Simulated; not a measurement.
# C: a line through a two-coordinate scan, part 3 of 3

How does the energy of C (P6_3/mmc, No. 194; 12 atoms in the cell) vary with slide along a2, at slide along a1 = 0.000?

DFT PBE, scalar-relativistic, plane waves, PAW. The steps go on from the part before.

## Step 9: Changing settings: ecutwfc 400 eV, mp_grid.shift [0.5, 0.5, 0.5], lower_state_search standard

A COD entry behind a cell of this session may itself be a prediction, so a difference from it is no test against experiment.

Input file input.yaml:

```yaml
crystal:
  lattice:
    - [-2.5116408858, 0.0, 0.0]
    - [-1.2558204429, -2.1751448123, 0.0]
    - [-0.4186068143, -0.7250482708, 12.5408847025]
  atoms:
    - { symbol: C, position: [0.3333333333, 0.0763631768, 0.7709104696] }
    - { symbol: C, position: [0.3333333333, 0.298585399, 0.104243803] }
    - { symbol: C, position: [0.3333333333, 0.1874742879, 0.4375771363] }
    - { symbol: C, position: [0.6666666667, 0.3541409546, 0.9375771363] }
    - { symbol: C, position: [0.6666666667, 0.5763631768, 0.2709104696] }
    - { symbol: C, position: [0.6666666667, 0.4652520657, 0.604243803] }
    - { symbol: C, position: [0.3333333333, 0.0347479343, 0.895756197] }
    - { symbol: C, position: [0.3333333333, 0.2569701565, 0.2290895304] }
    - { symbol: C, position: [0.3333333333, 0.1458590454, 0.5624228637] }
    - { symbol: C, position: [0.6666666667, 0.6458590454, 0.0624228637] }
    - { symbol: C, position: [0.6666666667, 0.5347479343, 0.395756197] }
    - { symbol: C, position: [0.6666666667, 0.4236368232, 0.7290895304] }
basis:
  ecutwfc: "400 eV"
kpoints:
  mp_grid: { grid: [10, 10, 2], shift: [0.5, 0.5, 0.5] }
hamiltonian:
  xc: pbe
  pseudopotentials: { kind: paw, paw: { folder: soft_1 } }
scf:
  occupations: { method: gaussian, width: 0.05 }
  lower_state_search: standard
output:
  forces: true
  eigenvalues: true
  stress: true
```

Launch:

```bash
> dft run input.yaml --threads 2 --pin off --max-ram 4096MiB --backend cpu --events-out ev --progress --plain --runs-dir out
```

What it wrote, cut to the lines that bear on the results:

```text
Warning: basis.ecutwfc = 400 eV is below the records' recommended 420 eV, and the density's cutoff is lower with it unless basis.ecutrho_ratio is high enough to keep the records' density cutoff: compare with a run at a higher cutoff
Warning: crystal.symmetry: narrowed to the stabiliser of the k-point mesh — unitary ops 2 → 1; excluded 1 operation that carries a point of the 10×10×2 mesh (shift [0.5, 0.5, 0.5]) off the mesh (the run samples exactly the mesh kpoints.mp_grid names, as under crystal.symmetry.detect: [...]
Warning: RAYON_NUM_THREADS=2 ignored (pool sized by the plan → 2); use --threads N
[...]
Pseudopotentials: kind: paw
[...]
Fermi energy:    14.543055 eV
[...]
--- Forces (eV/Å), atoms counted from 1 ---
  atom   1  C     -0.07323297    -0.41243991    -0.27024153
  atom   2  C      0.41023117    -0.05273734     0.02666811
  atom   3  C      0.00237629    -0.00127552    -0.00689805
  atom   4  C     -2.74106016    -3.66743928    -1.24809906
  atom   5  C      0.01803041     0.02574864    -0.02524457
  atom   6  C     -0.00386178    -0.02695434    -0.02375672
  atom   7  C      0.25081509    -0.32883955    -0.02653690
  atom   8  C      0.32062315     0.26975678     0.27028028
[...]
--- Stress (GPa, compression-positive) ---
       -0.273873      -3.970494      12.128942
       -3.970495      -4.853543      21.007708
       12.128942      21.007708       8.445673
  P = ⅓ Tr σ = 1.1061 GPa (11.061 kbar)
--- Band table (eV; the first three rows and the last of 100) ---
[...]
```

It took 4.8 s on 2 threads of Intel Xeon 6975P-C (Granite Rapids), shared host; peak memory 0.47 GiB.

| run | ending | energy change | pressure (GPa) | gap (eV) | force (eV/Å) | cycles | time |
| --- | --- | --- | --- | --- | --- | --- | --- |
| step 8 | converged | 0 | 1.2 | 2.07 | 4.75 | 8 | 4.3 s |
| variant | converged | +3.8 meV/atom | 1.1 | 2.41 | 4.75 | 8 | 4.8 s |

Changing the cutoff, k-point mesh and search for lower states moves the energy by +3.8 meV/atom, and the gap on the mesh goes from 2.07 to 2.41 eV. A gap read on a mesh depends on which points the mesh holds, and a coarse mesh shifts the density too. The log warns that the cutoff is under what these potentials recommend, so the shift holds truncation error.

## Step 10: Grid point (0/12, 5/12) of the map's two axes

Input file input.yaml:

```yaml
crystal:
  lattice:
    - [-2.5116408858, 0.0, 0.0]
    - [-1.2558204429, -2.1751448123, 0.0]
    - [-0.5232585179, -0.9063103385, 12.5408847025]
  atoms:
    - { symbol: C, position: [0.3333333333, 0.0121206377, 0.7709104696] }
    - { symbol: C, position: [0.3333333333, 0.2898984154, 0.104243803] }
    - { symbol: C, position: [0.3333333333, 0.1510095265, 0.4375771363] }
    - { symbol: C, position: [0.6666666667, 0.2760095265, 0.9375771363] }
    - { symbol: C, position: [0.6666666667, 0.5537873043, 0.2709104696] }
    - { symbol: C, position: [0.6666666667, 0.4148984154, 0.604243803] }
    - { symbol: C, position: [0.3333333333, -0.0398984154, 0.895756197] }
    - { symbol: C, position: [0.3333333333, 0.2378793623, 0.2290895304] }
    - { symbol: C, position: [0.3333333333, 0.0989904735, 0.5624228637] }
    - { symbol: C, position: [0.6666666667, 0.6406571401, 0.0624228637] }
    - { symbol: C, position: [0.6666666667, 0.5017682512, 0.395756197] }
    - { symbol: C, position: [0.6666666667, 0.3628793623, 0.7290895304] }
basis:
  ecutwfc: 520.0
kpoints:
  mp_grid: { grid: [10, 10, 2] }
hamiltonian:
  xc: pbe
  pseudopotentials: { kind: paw, paw: { folder: soft_1 } }
scf:
  occupations: { method: gaussian, width: 0.05 }
output:
  forces: true
  stress: true
  eigenvalues: true
```

Launch:

```bash
> dft run input.yaml --threads 2 --pin off --max-ram 4096MiB --backend cpu --events-out ev --progress --plain --runs-dir out
```

What it wrote:

```text
Warning: RAYON_NUM_THREADS=2 ignored (pool sized by the plan → 2); use --threads N
Engine: dft, x86_64-unknown-linux-gnu
Pseudopotentials: kind: paw
Pseudopotential: C, paw, valence charge 4, recommended cutoff 420 eV (normal), <dir>
Functional definition: PBE
  parameter kappa = 0.804
  parameter beta = 0.06672455060314922
  exchange = pbe_x(kappa = kappa, mu = beta*pi^2/3)
  correlation = pbe_c(beta = beta)
Crystal: 12 atoms, lattice volume = 68.513 Å³
Basis set: ecut = 520 eV, 1867 PW (Γ), exchange–correlation on 40×40×192 points (8 copies of the dense FFT grid, shifted against one another)
Bands: 36, of which v1, the nominal top of the filled ones, is band 24 counted from 1 (23 counted from 0)
Symmetry: 2 space group operations
Space group: C2 (ITA 5), of the structure as read, at distance tolerance 4.1e-5 Å
k-points: 62 of 200 (time reversal used)
Non-local potential: C, projectors of the file, l = 0: 2, l = 1: 2, l = 2: 1
PAW form: soft (Blöchl's): semilocal exchange-correlation on the pseudo side does not see the compensation charge
PAW one-centre angular grid: C, 110 points (default); XC on 64 Gauss nodes
Initial density: superposition of atomic densities (chi_scale 0.1, normalization cell)
Initial wavefunctions: pseudopotential atomic-orbital guess
Functional: x = pbe(κ = 0.804, μ = 0.2195149727645171), c = pbe(β = 0.06672455060314922)
SCF iter   1: F=—  HF=-3009.042749 eV  |F-HF|=—  |Δ(HF+E_count)|=         —  Δρ=1.35e-1  dr2=8.86e0  ethr=3.10e-3  ⟨swp⟩=5.8  Hψ=9596  notcnv=0  defer=98
preconditioner: auto → none  [insulator: Δε(μ)=1.389 eV  Ē_g=16.603 eV  σ=0.050 eV  W_gap=1.00  n_scr=10 (ndim 8)  ℏωp=31.1 eV  f_vac=0.000  D(μ)=0.00/eV (n_scr^D=0)  ε∞_Penn≈4.5]
SCF iter   2: F=—  HF=-3006.247228 eV  |F-HF|=—  |Δ(HF+E_count)|=    2.80e0  Δρ=5.62e-2  dr2=1.39e0  ethr=3.10e-3  ⟨swp⟩=2.9  Hψ=4867  notcnv=0  defer=331
SCF iter   3: F=—  HF=-3005.892683 eV  |F-HF|=—  |Δ(HF+E_count)|=   3.55e-1  Δρ=5.43e-3  dr2=1.31e-2  ethr=2.90e-3  ⟨swp⟩=3.0  Hψ=3775  notcnv=0  defer=331
SCF iter   4: F=—  HF=-3005.893883 eV  |F-HF|=—  |Δ(HF+E_count)|=   1.20e-3  Δρ=1.56e-3  dr2=2.49e-3  ethr=2.73e-5  ⟨swp⟩=2.0  Hψ=3402  notcnv=0  defer=145
automatic band count: iteration 4 solves 33 bands in place of 36: the levels show a gap, and the empty bands left out lie too high to hold charge; the band table lists the bands solved (type scf.n_extra_bands for more)
SCF iter   5: F=—  HF=-3005.893585 eV  |F-HF|=—  |Δ(HF+E_count)|=   2.98e-4  Δρ=2.27e-4  dr2=1.97e-5  ethr=5.19e-6  ⟨swp⟩=2.0  Hψ=2876  notcnv=0  defer=145
SCF iter   6: F=—  HF=-3005.893604 eV  |F-HF|=—  |Δ(HF+E_count)|=   1.94e-5  Δρ=7.09e-5  dr2=2.15e-6  ethr=4.11e-8  ⟨swp⟩=2.0  Hψ=3528  notcnv=0  defer=145
SCF iter   7: F=—  HF=-3005.893605 eV  |F-HF|=—  |Δ(HF+E_count)|=   9.21e-7  Δρ=1.69e-5  dr2=1.57e-7  ethr=4.48e-9  ⟨swp⟩=2.1  Hψ=3216  notcnv=0  defer=145
SCF iter   8: F=-3005.893605 eV  HF=-3005.893605 eV  |F-HF|=1.37e-9  |Δ(HF+E_count)|=   6.17e-8  Δρ=1.97e-6  dr2=1.86e-9  ethr=2.08e-10  ⟨swp⟩=10.2  Hψ=9526  notcnv=0
SCF 1 converged in 8 iterations: F = -3005.893605 eV  dr2 = 1.86e-9
SCF converged after 8 iterations
Free energy (F): -3005.893605 eV
Harris-Foulkes:  -3005.893605 eV  (|F-HF|=1.37e-9)
Internal energy: -3005.893605 eV  (E = F + TS)
E sigma→0 (E₀):  -3005.893605 eV
Fermi energy:    13.989679 eV
--- Per-component energies (eV) ---
  E_band       = 210.733058
  E_kinetic    = 1073.530886
  E_local      = -655.553551  (includes V_loc(G=0)·N_el)
  E_nonlocal   = 276.254371
  E_hartree    = 156.570867
  E_xc         = -570.991628
  E_vxc        = -705.122270  (∫ρ·V_xc dr)
  E_paw        = -1198.946207  (= ΣΔE_a)
  E_vpaw       = -91.517662  (= ΣTr[D̂ρ^β])
  E_aug_tail   = 0.000025  (compensation charges beyond the density's cutoff)
  E_ewald      = -2086.758369
  E_smearing   = -0.000000  (= −TS)
  E_closure    = -0.000000  (closes the sum)
  Σ components = -3005.893605   (vs F -3005.893605, Δ=0.00e0)
--- Forces (eV/Å), atoms counted from 1 ---
  atom   1  C      0.02711190    -0.44499655    -0.38624981
  atom   2  C      0.51680418    -0.07031462     0.11260854
  atom   3  C      0.00495785    -0.00200469    -0.01216504
  atom   4  C     -2.69736747    -3.14893061    -2.27509372
  atom   5  C      0.02524586     0.03166450    -0.04298231
  atom   6  C      0.00636152    -0.03197721    -0.03613133
  atom   7  C      0.31929633    -0.41240824    -0.11260854
  atom   8  C      0.39893427     0.19901868     0.38624981
  atom   9  C      0.00421504    -0.00329128     0.01216504
  atom  10  C      1.37837017     3.91045406     2.27509372
  atom  11  C      0.03087383     0.01047936     0.03613133
  atom  12  C     -0.01479934    -0.03769580     0.04298231
  max |Σ_I F_I| component: 4.15e-6 eV/Å
--- Stress (GPa, compression-positive) ---
       -0.278873      -5.296506      11.306827
       -5.296506      -6.394751      19.583999
       11.306827      19.583999      14.274499
  P = ⅓ Tr σ = 2.5336 GPa (25.336 kbar)
--- Band table (eV; the first three rows and the last of 62) ---
  k-point 0: bands = ["-8.1745", "-7.4305", "-7.4237", "-5.2921", "-5.1928", "-2.6665", "0.0435", "3.7441", "4.0359", "9.2809", "9.7659", "10.5554", "10.6087", "10.6190", "10.9586", "11.2547", "11.6043", "11.6945", "12.1845", "12.6396", "13.0182", "13.2191", "13.3756", "13.6094", "18.3294", "18.6403", "18.8593", "18.8709", "19.3843", "19.8493", "20.0381", "20.6412", "20.7404"]
  k-point 1: bands = ["-8.0028", "-7.9707", "-6.5330", "-6.4765", "-3.7922", "-3.6698", "1.3150", "1.5455", "6.4745", "6.8587", "10.4457", "10.6071", "10.8001", "11.0019", "11.0053", "11.4953", "11.8249", "11.8911", "12.3312", "12.4187", "12.7349", "12.8760", "13.2835", "13.4405", "18.5199", "18.6844", "18.7974", "19.0677", "19.6574", "19.6626", "19.7536", "20.1672", "20.8286"]
  k-point 2: bands = ["-7.9250", "-7.2414", "-7.1176", "-5.1293", "-4.8740", "-2.4550", "0.2909", "3.8171", "4.3436", "9.1911", "9.3723", "9.4424", "9.8644", "10.0798", "10.3060", "10.4855", "10.7410", "10.9467", "11.6234", "11.7987", "12.2230", "12.2980", "12.8940", "13.5820", "17.9671", "18.8600", "19.1874", "19.3180", "19.8938", "20.0842", "20.3350", "20.6933", "21.0601"]
  k-point 61: bands = ["-2.8017", "-2.7613", "-1.4824", "-1.4171", "-0.9449", "-0.8468", "0.5612", "0.6708", "1.1609", "1.2773", "2.7968", "2.9682", "5.4771", "5.7104", "7.0873", "7.6979", "7.7050", "8.2341", "8.4879", "8.6955", "9.1674", "9.2849", "9.9011", "10.3196", "16.8742", "18.2291", "18.6421", "19.4558", "19.9421", "20.0548", "20.3637", "21.0097", "21.1990"]
```

Run time: 4.5 s. Hardware: 2 threads of Intel Xeon 6975P-C (Granite Rapids), shared host; peak memory 0.47 GiB.

On the map this point reads 10.3 J/m².

## Step 11: Grid point (0/12, 6/12) of the map's two axes

Input file input.yaml:

```yaml
crystal:
  lattice:
    - [-2.5116408858, 0.0, 0.0]
    - [-1.2558204429, -2.1751448123, 0.0]
    - [-0.6279102215, -1.0875724061, 12.5408847025]
  atoms:
    - { symbol: C, position: [0.3333333333, -0.0521219015, 0.7709104696] }
    - { symbol: C, position: [0.3333333333, 0.2812114318, 0.104243803] }
    - { symbol: C, position: [0.3333333333, 0.1145447652, 0.4375771363] }
    - { symbol: C, position: [0.6666666667, 0.1978780985, 0.9375771363] }
    - { symbol: C, position: [0.6666666667, 0.5312114318, 0.2709104696] }
    - { symbol: C, position: [0.6666666667, 0.3645447652, 0.604243803] }
    - { symbol: C, position: [0.3333333333, -0.1145447652, 0.895756197] }
    - { symbol: C, position: [0.3333333333, 0.2187885681, 0.2290895304] }
    - { symbol: C, position: [0.3333333333, 0.0521219015, 0.5624228637] }
    - { symbol: C, position: [0.6666666667, 0.6354552348, 0.0624228637] }
    - { symbol: C, position: [0.6666666667, 0.4687885682, 0.395756197] }
    - { symbol: C, position: [0.6666666667, 0.3021219015, 0.7290895304] }
basis:
  ecutwfc: 520.0
kpoints:
  mp_grid: { grid: [10, 10, 2] }
hamiltonian:
  xc: pbe
  pseudopotentials: { kind: paw, paw: { folder: soft_1 } }
scf:
  occupations: { method: gaussian, width: 0.05 }
output:
  forces: true
  stress: true
  eigenvalues: true
```

Launch:

```bash
> dft run input.yaml --threads 2 --pin off --max-ram 4096MiB --backend cpu --events-out ev --progress --plain --runs-dir out
```

What it wrote:

```text
[... 34 lines left out ...]
SCF 1 converged in 10 iterations: F = -3005.234974 eV  dr2 = 8.74e-8
SCF converged after 10 iterations
Free energy (F): -3005.234974 eV
Harris-Foulkes:  -3005.234974 eV  (|F-HF|=6.67e-8)
Internal energy: -3005.233164 eV  (E = F + TS)
E sigma→0 (E₀):  -3005.234069 eV
Entropy (-TS):   -0.001809 eV (-0.151 meV/atom)
Fermi energy:    13.420813 eV
--- Per-component energies (eV) ---
  E_band       = 211.179449
  E_kinetic    = 1073.137828
  E_local      = -653.971781  (includes V_loc(G=0)·N_el)
  E_nonlocal   = 276.655625
  E_hartree    = 155.897202
  E_xc         = -570.903013
  E_vxc        = -705.010980  (∫ρ·V_xc dr)
  E_paw        = -1198.869419  (= ΣΔE_a)
  E_vpaw       = -91.426213  (= ΣTr[D̂ρ^β])
  E_aug_tail   = 0.000025  (compensation charges beyond the density's cutoff)
  E_ewald      = -2087.179631
  E_smearing   = -0.001809  (= −TS)
  E_closure    = -0.000000  (closes the sum)
  Σ components = -3005.234974   (vs F -3005.234974, Δ=0.00e0)
--- Forces (eV/Å), atoms counted from 1 ---
  atom   1  C      0.31264556    -0.17725405    -0.58089497
  atom   2  C      0.49336758    -0.28360134     0.16252037
  atom   3  C      0.02544684    -0.01154501    -0.08152178
  atom   4  C     -0.82732004     0.47900687    -3.06178169
  atom   5  C     -0.01327638     0.01038637    -0.14678522
  atom   6  C      0.01576755    -0.00553277    -0.11161327
  atom   7  C      0.49228976    -0.28546819    -0.16252037
  atom   8  C      0.30982929    -0.18213197     0.58089497
  atom   9  C      0.02272169    -0.01626511     0.08152178
  atom  10  C     -0.82849214     0.47697674     3.06178169
  atom  11  C      0.01267529    -0.01088872     0.11161327
  atom  12  C     -0.01563305     0.00630450     0.14678522
  max |Σ_I F_I| component: 2.20e-5 eV/Å
--- Stress (GPa, compression-positive) ---
       -1.001812      -5.855484       0.014255
       -5.855484      -7.763142       0.024690
        0.014255       0.024690      19.495332
  P = ⅓ Tr σ = 3.5768 GPa (35.768 kbar)
--- Band table (eV; the first three rows and the last of 62) ---
  k-point 0: bands = ["-8.1827", "-7.4403", "-7.4187", "-5.2976", "-5.1933", "-2.6739", "0.0412", "3.7369", "4.0480", "9.2687", "9.8155", "10.5215", "10.5579", "10.5827", "10.9572", "11.2916", "11.6438", "11.6531", "12.1770", "12.6611", "13.1440", "13.1651", "13.3352", "13.6154", "18.3399", "18.6254", "18.8063", "18.8621", "19.3542", "19.8766", "20.0316", "20.7145"]
  k-point 1: bands = ["-8.0352", "-7.9481", "-6.5374", "-6.4782", "-3.7697", "-3.7014", "1.2778", "1.5818", "6.4679", "6.8727", "10.4242", "10.5469", "10.8398", "10.9736", "11.0154", "11.4914", "11.7768", "11.9144", "12.3977", "12.4708", "12.7027", "12.8857", "13.2417", "13.4710", "18.4848", "18.6769", "18.7772", "19.1235", "19.6460", "19.6715", "19.6853", "20.0971"]
  k-point 2: bands = ["-7.9329", "-7.2559", "-7.1064", "-5.1545", "-4.8538", "-2.4673", "0.2943", "3.7769", "4.3907", "9.1420", "9.3538", "9.4790", "9.8633", "10.0420", "10.3398", "10.5289", "10.6736", "10.9599", "11.5941", "11.8684", "12.1680", "12.3345", "12.8453", "13.6655", "17.9409", "18.8051", "19.1689", "19.2968", "19.8773", "20.1384", "20.2544", "20.7030"]
  k-point 61: bands = ["-2.8274", "-2.7496", "-1.4879", "-1.4272", "-1.0075", "-0.7846", "0.5589", "0.6801", "1.1807", "1.2412", "2.8301", "2.9274", "5.4390", "5.7483", "7.0666", "7.6777", "7.7186", "8.1870", "8.4557", "8.6843", "9.2447", "9.3108", "9.9447", "10.3579", "16.6788", "18.1563", "18.6511", "19.4509", "19.9344", "20.0977", "20.2971", "21.0304"]
```

It took 4.8 s on 2 threads of Intel Xeon 6975P-C (Granite Rapids), shared host; peak memory 0.47 GiB.

On the map this point reads 12.3 J/m².

## Step 12: The line in numbers

The summary covers parts 1 to 3.

| slide along a2 | step | energy (J/m²) | slope (J/m² per unit fraction) | pressure (GPa) | band gap on the k-mesh (eV) | largest force on an atom (eV/Å) |
| --- | --- | --- | --- | --- | --- | --- |
| 0.000 | – | 0.0 | 0 | −0.01 | 3.57 | 0.00 |
| 0.083 | 3 | 0.48 | 11 | −0.05 | 3.53 | 1.41 |
| 0.167 | 5 | 1.9 | 23 | −0.05 | 3.39 | 2.78 |
| 0.250 | 7 | 4.2 | 32 | 0.28 | 2.98 | 3.96 |
| 0.333 | 8 | 7.2 | 38 | 1.17 | 2.07 | 4.75 |
| 0.417 | 10 | 10.3 | 35 | 2.53 | 0.76 | 4.73 |
| 0.500 | 11 | 12.3 | 0 | 3.58 | 0.00 | 3.21 |
| 0.583 | – | 10.3 | −35 | 2.53 | 0.76 | 4.73 |
| 0.667 | – | 7.2 | −38 | 1.17 | 2.07 | 4.75 |
| 0.750 | – | 4.2 | −32 | 0.28 | 2.98 | 3.96 |
| 0.833 | – | 1.9 | −23 | −0.05 | 3.39 | 2.78 |
| 0.917 | – | 0.48 | −11 | −0.05 | 3.53 | 1.41 |

Energies count from the perfect crystal. Rows without a step come from runs not printed here or follow by symmetry. Slopes come from the forces (and the stress, where the cell changes), not from differences of energies.

```
                                                                                                         run                                                       outcome
                                   step 4, run with preconditioner kerker, ecutwfc left out (against step 3)                                                 +1.7 meV/atom
                                               step 6, run with xc_grid 4, ecutwfc left out (against step 5)                                                 +1.7 meV/atom
step 9, run with ecutwfc 400 eV, mp_grid.shift [0.5, 0.5, 0.5], lower_state_search standard (against step 8)  +3.8 meV/atom; the gap on the mesh goes from 2.07 to 2.41 eV
```

In words: The lowest point computed on the line is at 0.000, 0.0 J/m² from the zero. The highest point computed, at 0.500, lies 12.3 J/m² above the lowest. The gap on the mesh reads zero on part of the line; semilocal functionals close small gaps early. This is one cut through a surface in two coordinates; it holds the lowest point sampled, which need not be a minimum. The gap on the mesh closes on part of the grid.
